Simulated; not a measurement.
# CsNa2: which structure is lowest, part 4 of 4

2 trial structures of CsNa2 are relaxed, then compared.

DFT PBE, scalar-relativistic, plane waves, PAW.

## 9. Changed: occupations.method tetrahedron_uncorrected, width left out

input.yaml reads:

```yaml
crystal:
  lattice:
    - [6.5841598802, 0.0, 0.0]
    - [-3.2920799401, 5.7020497188, 0.0]
    - [0.0, 0.0, 4.7791003946]
  atoms:
    - { symbol: Cs, position: [0.0, 0.0, 0.0] }
    - { symbol: Na, position: [0.3333333333, 0.6666666667, 0.5] }
    - { symbol: Na, position: [0.6666666667, 0.3333333333, 0.5] }
basis:
  ecutwfc: 420
kpoints:
  mp_grid: { grid: [12, 12, 12] }
hamiltonian:
  xc: pbe
scf:
  occupations: { method: tetrahedron_uncorrected }
output:
  forces: true
  eigenvalues: true
  stress: true
```

On the command line:

```console
> dft run input.yaml --threads 1 --pin off --max-ram 2560MiB --backend cpu --events-out ev --progress --plain --runs-dir out
```

Log, cut to the lines that bear on the results:

```text
Warning: RAYON_NUM_THREADS=1 ignored (pool sized by the plan → 1); use --threads N
[...]
Pseudopotentials: kind: paw
Pseudopotential: Cs, paw, valence charge 9, recommended cutoff 420 eV (normal), Cs.paw
Pseudopotential: Na, paw, valence charge 9, recommended cutoff 420 eV (normal), Na.paw
Functional definition: PBE
[...]
Crystal: 3 atoms, lattice volume = 179.423 Å³
[...]
  atom   3  Na     0.00000000     0.00000000     0.00000000
[...]
--- Stress (GPa, compression-positive) ---
       -0.006490       0.000000       0.000000
       -0.000000      -0.006490       0.000000
        0.000000       0.000000       0.013679
  P = ⅓ Tr σ = 0.0002 GPa (0.002 kbar)
--- Band table (eV; the first three rows and the last of 133) ---
  k-point 0: bands = ["-51.0834", "-51.0827", "-23.0087", "-23.0087", "-23.0077", "-23.0056", "-22.9983", "-22.9983", "-21.2858", "-8.1023", "-8.1023", "-8.0272", "-0.3012", "3.1791", "3.1791", "3.6263", "4.2694", "5.0007"]
[...]
```

Wall time 19 s (1 thread of Arm Neoverse V1, shared host); peak memory 0.6 GiB.

| run | ending | energy change | pressure (GPa) | gap (eV) | force (eV/Å) | cycles | time |
| --- | --- | --- | --- | --- | --- | --- | --- |
| step 8 | converged | 0 | 0.0 | 0.00 | 0.00 | - | 4.1 min |
| variant | converged | +5.9 meV/atom (σ→0) | 0.0 | 0.00 | 0.00 | 8 | 19 s |

Changing the smearing moves the energy by +5.9 meV/atom (σ→0 values).

## 10. Relaxation repeated (candidate B)

input.yaml reads:

```yaml
crystal:
  lattice:
    - [6.5841598802, 0.0, 0.0]
    - [-3.2920799401, 5.7020497188, 0.0]
    - [0.0, 0.0, 4.7791003946]
  atoms:
    - { symbol: Cs, position: [0.0, 0.0, 0.0] }
    - { symbol: Na, position: [0.3333333333, 0.6666666667, 0.5] }
    - { symbol: Na, position: [0.6666666667, 0.3333333333, 0.5] }
basis:
  ecutwfc: 420
kpoints:
  mp_grid: { grid: [12, 12, 10] }
hamiltonian:
  xc: pbe
scf:
  occupations: { method: gaussian, width: 0.1 }
output:
  forces: true
  stress: true
  eigenvalues: true
relax:
  adjacent_minimum: "off"
  f_tol: 0.01
  max_steps: 80
  cell: { stress_tol: 0.05 }
```

On the command line:

```console
> dft run input.yaml --threads 1 --pin off --max-ram 2560MiB --backend cpu --events-out ev --progress --plain --runs-dir out
```

Log, cut to the lines that bear on the results:

```text
Warning: RAYON_NUM_THREADS=1 ignored (pool sized by the plan → 1); use --threads N
[...]
[... 4 set-up lines as earlier in the session ...]
[...]
Crystal: 3 atoms, lattice volume = 179.423 Å³
[...]
  F+E_penalty+E_count = -8643.49401611 eV   max|allowed force component| = 2.313e-18 eV/Å   (the final SCF, on the basis selected at the relaxed cell)
  cell:  # Å, volume = 179.4228 Å³
    - [6.584159880181809, 0.0, 0.0]
    - [-3.2920799400909044, 5.702049718815753, 0.0]
    - [0.0, 0.0, 4.7791003946]
  atoms:
    - { symbol: Cs, position: [0.0, 0.0, 0.0] }
    - { symbol: Na, position: [0.3333333333333333, 0.6666666666666666, 0.5] }
    - { symbol: Na, position: [0.6666666666666666, 0.3333333333333333, 0.5] }
```

Run time: 38 s. Hardware: 1 thread of Arm Neoverse V1, shared host; peak memory 0.6 GiB.

The steps of the relaxation:

```csv
step,E - E(step 1) (eV/cell),largest force component (eV/Å),pressure (GPa),volume (Å³)
1,0.0000,0.0000,-0.01,179.42
2,0.0000,0.0000,-0.01,179.42
```

Step 1 is the start. Step 2 repeats the geometry before it on a plane-wave basis chosen anew for that cell, so its energy need not be comparable with the rows above.

|  | before | after | change |
| --- | --- | --- | --- |
| a (Å) | 6.584 | 6.584 | 0.0 % |
| b (Å) | 6.584 | 6.584 | 0.0 % |
| c (Å) | 4.779 | 4.779 | 0.0 % |
| volume (Å³/atom) | 59.81 | 59.81 | 0.0 % |
| shortest distance (Å) | 3.801 | 3.801 | 0.0 % |
| space group (0.01 Å) | P6/mmm | P6/mmm | same |

Forces and stress were held to the start's 24 operations: a distortion of lower symmetry was not tested.

## 11. Ranking

What follows sums up all 4 parts.

Formation energies count from the elements, computed with the same settings in runs not shown here.

```
candidate                                                                start  space group at the end  atoms  volume (Å³/atom)  energy above the lowest (meV/atom)  gap on the mesh (eV)  formation energy (eV/atom)
        A  structure listed in a database for this formula (P6_3/mmc, No. 194)                P6_3/mmc     12             56.55                                 0.0                  0.00                      +0.000
        B                                         TbCd2 type (P6/mmm, No. 191)                  P6/mmm      3             59.81                                34.6                  0.00                      +0.035
```

In words: The lowest is A, in P6_3/mmc; B follows 35 meV/atom higher. The ranking holds among these candidates alone. Its formation energy is near zero.
